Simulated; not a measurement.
# MgO₂: a line through a two-coordinate scan, part 2 of 2

How does the energy of MgO₂ (R-3m, No. 166; 3 atoms in the cell) vary with amplitude of mode 5 (303 cm⁻¹), at amplitude of mode 4 (303 cm⁻¹) = −0.035 Å?

DFT PBEsol, scalar-relativistic, plane waves, PAW. Earlier steps stand in the parts before.

**6. Grid point (−0.035 Å, 0.000 Å)**

input.yaml reads:

```yaml
crystal:
  lattice:
    - [1.5839843867, 0.914513812, 3.4568788323]
    - [-1.5839843867, 0.914513812, 3.4568788323]
    - [0.0, -1.8290276241, 3.4568788323]
  atoms:
    - { symbol: Mg, position: [0.0, 0.0, 0.0] }
    - { symbol: O, position: [0.418041251, 0.4403268242, 0.4291840376] }
    - { symbol: O, position: [0.581958749, 0.5596731758, 0.5708159624] }
basis:
  ecutwfc: 520.0
kpoints:
  mp_grid: { grid: [12, 12, 12] }
hamiltonian:
  xc: pbesol
  pseudopotentials: { kind: paw, paw: { folder: soft_1 } }
scf:
  occupations: { method: gaussian, width: 0.05 }
output:
  forces: true
  stress: true
  eigenvalues: true
```

On the command line:

```bash
> dft run input.yaml --threads 1 --pin off --max-ram 2048MiB --backend cpu --events-out ev --progress --plain --runs-dir out
```

Standard output, shortened:

```text
Warning: <dir> the record states the generating functional pbe (its physics header spells it `PBE`), which answers neither for hamiltonian.xc's functional nor for the pbesol family's — results may be inconsistent (PPs are generated against a specific XC)
[...]
Warning: RAYON_NUM_THREADS=1 ignored (pool sized by the plan → 1); use --threads N
[...]
Pseudopotentials: kind: paw
Pseudopotential: Mg, paw, valence charge 10, recommended cutoff 420 eV (normal), <dir>
Pseudopotential: O, paw, valence charge 6, recommended cutoff 420 eV (normal), <dir>
Functional definition: PBEsol
[...]
Crystal: 3 atoms, lattice volume = 30.045 Å³
Basis set: ecut = 520 eV, 799 PW (Γ), exchange–correlation on 60×60×60 points (8 copies of the dense FFT grid, shifted against one another)
Bands: 15, of which v1, the nominal top of the filled ones, is band 11 counted from 1 (10 counted from 0)
Symmetry: 2 space group operations
Space group: P-1 (ITA 2), of the structure as read, at distance tolerance 3.1e-5 Å
k-points: 868 of 1728
[...]
SCF iter   1: F=—  HF=-3035.023538 eV  |F-HF|=—  |Δ(HF+E_count)|=         —  Δρ=1.37e-1  dr2=3.53e0  ethr=3.10e-3  ⟨swp⟩=6.0  Hψ=76628  notcnv=0
[...]
SCF iter   7: F=-3033.670193 eV  HF=-3033.670193 eV  |F-HF|=6.72e-9  |Δ(HF+E_count)|=   2.88e-8  Δρ=7.29e-6  dr2=1.02e-8  ethr=2.53e-10  ⟨swp⟩=2.4  Hψ=44996  notcnv=0
[...]
SCF converged after 7 iterations
Free energy (F): -3033.670193 eV
[...]
E sigma→0 (E₀):  -3033.670193 eV
Fermi energy:    8.003746 eV
[...]
--- Forces (eV/Å), atoms counted from 1 ---
  atom   1  Mg     0.00000000     0.00000000     0.00000000
  atom   2  O      0.19425817    -0.01539137     0.05000411
  atom   3  O     -0.19425817     0.01539137    -0.05000411
[...]
--- Stress (GPa, compression-positive) ---
        0.108458      -1.529319       1.100046
       -1.529320       0.077369      -0.117355
        1.100046      -0.117352      -0.345499
  P = ⅓ Tr σ = -0.0532 GPa (-0.532 kbar)
--- Band table (eV; the first three rows and the last of 868) ---
  k-point 0: bands = ["-66.3113", "-33.2752", "-33.2451", "-33.2437", "-14.9006", "-7.7477", "-1.2762", "3.1804", "3.2640", "5.8653", "5.9038", "11.3330", "11.7981", "18.9591", "20.7032"]
[...]
```

Wall time 56 s (1 thread of Arm Neoverse N1, shared host); peak memory 0.66 GiB.

Energy on the map's scale: 7 meV.

**7. Point (−0.035 Å, 0.035 Å)**

input.yaml: that of step 6 with these lines changed.

```diff
@@ -7,4 +7,4 @@
     - { symbol: Mg, position: [0.0, 0.0, 0.0] }
-    - { symbol: O, position: [0.418041251, 0.4403268242, 0.4291840376] }
-    - { symbol: O, position: [0.581958749, 0.5596731758, 0.5708159624] }
+    - { symbol: O, position: [0.4244745418, 0.446760115, 0.4163174559] }
+    - { symbol: O, position: [0.5755254582, 0.553239885, 0.5836825441] }
 basis:
```

On the command line:

```bash
> dft run input.yaml --threads 1 --pin off --max-ram 2048MiB --backend cpu --events-out ev --progress --plain --runs-dir out
```

Standard output, shortened:

```text
[...]
SCF converged after 7 iterations
Free energy (F): -3033.662548 eV
[...]
E sigma→0 (E₀):  -3033.662548 eV
Fermi energy:    8.003039 eV
[...]
--- Forces (eV/Å), atoms counted from 1 ---
  atom   1  Mg     0.00000000     0.00000000     0.00000000
  atom   2  O      0.22860069    -0.19793013     0.09734654
  atom   3  O     -0.22860069     0.19793013    -0.09734654
[...]
--- Stress (GPa, compression-positive) ---
        1.716970      -1.554862       1.321778
       -1.554862      -1.333102      -1.087797
        1.321779      -1.087795      -0.686160
  P = ⅓ Tr σ = -0.1008 GPa (-1.008 kbar)
--- Band table (eV; the first three rows and the last of 868) ---
  k-point 0: bands = ["-66.3154", "-33.2792", "-33.2498", "-33.2476", "-14.8877", "-7.7583", "-1.2732", "3.1700", "3.2872", "5.8475", "5.9010", "11.3285", "11.7757", "18.9303", "20.7134"]
[...]
```

Wall time 58 s (1 thread of Arm Neoverse N1, shared host); peak memory 0.66 GiB.

Energy on the map's scale: 14 meV.

**8. Point (−0.035 Å, 0.071 Å)**

input.yaml: that of step 7 with these lines changed.

```diff
@@ -7,4 +7,4 @@
     - { symbol: Mg, position: [0.0, 0.0, 0.0] }
-    - { symbol: O, position: [0.4244745418, 0.446760115, 0.4163174559] }
-    - { symbol: O, position: [0.5755254582, 0.553239885, 0.5836825441] }
+    - { symbol: O, position: [0.4309260573, 0.4532116305, 0.403414425] }
+    - { symbol: O, position: [0.5690739427, 0.5467883695, 0.596585575] }
 basis:
@@ -22 +22,5 @@
   eigenvalues: true
+  write_density: true
+  write_potential: true
+  elf: true
+  volumetric_format: npy
```

On the command line:

```bash
> dft run input.yaml --threads 1 --pin off --max-ram 2048MiB --backend cpu --events-out ev --progress --plain --runs-dir out
```

Standard output, shortened:

```text
Warning: <dir> the record states the generating functional pbe (its physics header spells it `PBE`), which answers neither for hamiltonian.xc's functional nor for the pbesol family's — results may be inconsistent (PPs are generated against a specific XC)
[...]
Warning: RAYON_NUM_THREADS=1 ignored (pool sized by the plan → 1); use --threads N
[...]
[... 4 set-up lines as earlier in the session ...]
[...]
Crystal: 3 atoms, lattice volume = 30.045 Å³
Basis set: ecut = 520 eV, 799 PW (Γ), exchange–correlation on 60×60×60 points (8 copies of the dense FFT grid, shifted against one another)
Bands: 15, of which v1, the nominal top of the filled ones, is band 11 counted from 1 (10 counted from 0)
[... 2 set-up lines as earlier in the session ...]
k-points: 868 of 1728
[...]
SCF iter   1: F=—  HF=-3034.988774 eV  |F-HF|=—  |Δ(HF+E_count)|=         —  Δρ=1.37e-1  dr2=3.52e0  ethr=3.10e-3  ⟨swp⟩=6.0  Hψ=76704  notcnv=0
[...]
SCF iter   7: F=-3033.642358 eV  HF=-3033.642358 eV  |F-HF|=7.10e-9  |Δ(HF+E_count)|=   2.43e-8  Δρ=7.55e-6  dr2=1.11e-8  ethr=2.92e-10  ⟨swp⟩=6.1  Hψ=78894  notcnv=0
[...]
SCF converged after 7 iterations
Free energy (F): -3033.642358 eV
[...]
E sigma→0 (E₀):  -3033.642358 eV
Fermi energy:    7.956913 eV
[...]
--- Forces (eV/Å), atoms counted from 1 ---
  atom   1  Mg     0.00000000     0.00000000     0.00000000
  atom   2  O      0.26941880    -0.37301327     0.23301326
  atom   3  O     -0.26941880     0.37301327    -0.23301326
[...]
--- Stress (GPa, compression-positive) ---
        3.478564      -1.562716       1.515682
       -1.562715      -2.494129      -1.759125
        1.515685      -1.759126      -1.776584
  P = ⅓ Tr σ = -0.2640 GPa (-2.640 kbar)
--- Band table (eV; the first three rows and the last of 868) ---
  k-point 0: bands = ["-66.3262", "-33.2896", "-33.2617", "-33.2582", "-14.8499", "-7.7888", "-1.2663", "3.1532", "3.3380", "5.8059", "5.8861", "11.3133", "11.7183", "18.8458", "20.7428"]
[...]
```

Run time: 75 s. Hardware: 1 thread of Arm Neoverse N1, shared host; peak memory 0.65 GiB.

Density in a lattice plane of the grid's cell (edges 3.91 and 3.91 Å, at 0.000 of the third edge), which holds Mg.

Values in e/Å³, 12 rows by 12 columns:
```
14.59 16.89  5.10  0.21  0.09  0.06  0.05  0.04  0.05  0.07  0.17  2.93
 1.37  5.10  3.53  0.36  0.12  0.09  0.07  0.05  0.05  0.06  0.07  0.17
 0.11  0.22  0.37  0.23  0.14  0.12  0.11  0.08  0.05  0.05  0.05  0.07
 0.06  0.09  0.13  0.14  0.12  0.13  0.14  0.13  0.09  0.05  0.04  0.05
 0.05  0.07  0.10  0.13  0.13  0.13  0.14  0.15  0.13  0.08  0.05  0.04
 0.04  0.05  0.08  0.12  0.15  0.14  0.13  0.14  0.15  0.12  0.08  0.05
 0.05  0.04  0.05  0.08  0.13  0.15  0.14  0.13  0.13  0.13  0.10  0.07
 0.06  0.05  0.04  0.05  0.09  0.13  0.14  0.13  0.12  0.14  0.13  0.09
 0.11  0.07  0.05  0.05  0.05  0.08  0.11  0.12  0.14  0.23  0.37  0.22
 1.37  0.17  0.07  0.06  0.05  0.05  0.07  0.09  0.12  0.36  3.53  5.10
14.59  2.93  0.17  0.07  0.05  0.04  0.05  0.06  0.09  0.21  5.10 16.89
30.27 14.60  1.37  0.10  0.06  0.05  0.04  0.05  0.06  0.10  1.37 14.60
```
Columns run along the first of these edges and rows up along the second, over one cell in 12 and 12 even steps from the bottom left corner. Atoms in the plane (fractional): Mg at (0.00, 0.00).

ELF in the same plane.

Values, 12 rows by 12 columns:
```
0.25 0.22 0.32 0.07 0.03 0.03 0.02 0.02 0.04 0.05 0.05 0.26
0.24 0.32 0.32 0.13 0.04 0.07 0.06 0.03 0.03 0.07 0.05 0.05
0.02 0.07 0.13 0.07 0.04 0.13 0.19 0.11 0.04 0.03 0.06 0.05
0.03 0.04 0.04 0.04 0.04 0.10 0.26 0.30 0.16 0.04 0.03 0.03
0.02 0.04 0.10 0.16 0.12 0.08 0.14 0.31 0.32 0.14 0.03 0.02
0.01 0.02 0.08 0.25 0.29 0.15 0.07 0.15 0.29 0.25 0.08 0.02
0.02 0.02 0.03 0.14 0.32 0.31 0.14 0.08 0.12 0.16 0.10 0.04
0.03 0.03 0.03 0.04 0.16 0.30 0.26 0.10 0.04 0.04 0.04 0.04
0.02 0.05 0.06 0.03 0.04 0.11 0.19 0.13 0.04 0.07 0.13 0.07
0.24 0.05 0.05 0.07 0.03 0.03 0.06 0.07 0.04 0.13 0.32 0.32
0.25 0.26 0.05 0.05 0.04 0.02 0.02 0.03 0.03 0.07 0.32 0.22
0.08 0.25 0.24 0.02 0.04 0.02 0.01 0.02 0.04 0.02 0.24 0.25
```
Columns run along the first of these edges and rows up along the second, over one cell in 12 and 12 even steps from the bottom left corner. Atoms in the plane (fractional): Mg at (0.00, 0.00).

Both are smooth fields of the valence electrons: close to the nuclei they are not physical.

The highest ELF values outside the cores: 0.90 in the shell around O, 0.7 Å from O; 0.89 beside O, off the lines to its neighbours, 0.6 Å from O; 0.71 on the O–O line, 0.7 Å from O.

Energy on the map's scale: 35 meV.

**9. Point (−0.035 Å, 0.106 Å)**

input.yaml: that of step 8 with these lines changed.

```diff
@@ -7,4 +7,4 @@
     - { symbol: Mg, position: [0.0, 0.0, 0.0] }
-    - { symbol: O, position: [0.4309260573, 0.4532116305, 0.403414425] }
-    - { symbol: O, position: [0.5690739427, 0.5467883695, 0.596585575] }
+    - { symbol: O, position: [0.4373593481, 0.4596449214, 0.3905478433] }
+    - { symbol: O, position: [0.5626406519, 0.5403550786, 0.6094521567] }
 basis:
@@ -22,5 +22 @@
   eigenvalues: true
-  write_density: true
-  write_potential: true
-  elf: true
-  volumetric_format: npy
```

On the command line:

```bash
> dft run input.yaml --threads 1 --pin off --max-ram 2048MiB --backend cpu --events-out ev --progress --plain --runs-dir out
```

Standard output, shortened:

```text
[...]
SCF converged after 7 iterations
Free energy (F): -3033.609522 eV
[...]
E sigma→0 (E₀):  -3033.609522 eV
Fermi energy:    7.857293 eV
[...]
--- Forces (eV/Å), atoms counted from 1 ---
  atom   1  Mg     0.00000000     0.00000000     0.00000000
  atom   2  O      0.31411123    -0.56093014     0.44395182
  atom   3  O     -0.31411123     0.56093014    -0.44395182
[...]
--- Stress (GPa, compression-positive) ---
        5.361658      -1.547466       1.679948
       -1.547465      -3.410350      -2.088334
        1.679950      -2.088338      -3.516131
  P = ⅓ Tr σ = -0.5216 GPa (-5.216 kbar)
--- Band table (eV; the first three rows and the last of 868) ---
  k-point 0: bands = ["-66.3421", "-33.3052", "-33.2790", "-33.2737", "-14.7887", "-7.8371", "-1.2555", "3.1429", "3.4012", "5.7507", "5.8544", "11.2876", "11.6319", "18.7125", "20.7767"]
[...]
```

Wall time 56 s (1 thread of Arm Neoverse N1, shared host); peak memory 0.66 GiB.

On the map this point reads 67 meV.

**10. The line in numbers**

This closing draws on all 2 parts.

| amplitude of mode 5 (303 cm⁻¹), largest displacement (Å) | step | energy (meV) | slope (meV per Å) | pressure (GPa) | band gap on the k-mesh (eV) | largest force on an atom (eV/Å) |
| --- | --- | --- | --- | --- | --- | --- |
| −0.106 | 3 | 80 | −1588 | −0.41 | 2.14 | 0.93 |
| −0.071 | 4 | 36 | −927 | −0.25 | 2.27 | 0.54 |
| −0.035 | 5 | 13 | −396 | −0.11 | 2.37 | 0.28 |
| 0.000 | 6 | 7 | 31 | −0.05 | 2.40 | 0.20 |
| 0.035 | 7 | 14 | 396 | −0.10 | 2.35 | 0.32 |
| 0.071 | 8 | 35 | 746 | −0.26 | 2.29 | 0.52 |
| 0.106 | 9 | 67 | 1122 | −0.52 | 2.22 | 0.78 |

Energies count from the relaxed high-symmetry cell. Slopes come from the forces (and the stress, where the cell changes), not from differences of energies.

The lowest point of the line is at 0.000 Å, 7 meV from the zero. Energies and slopes round the minimum, fitted together, put the minimum at −0.0028 Å, with a curvature of about 11000 meV per Å². The highest point computed, at −0.106 Å, lies 73 meV above the lowest. This is one cut through a surface in two coordinates; the map's lowest point lies off it.

The gaps are Kohn-Sham values of a semilocal functional, not quasiparticle or optical gaps. Such gaps usually fall short of the measured ones.
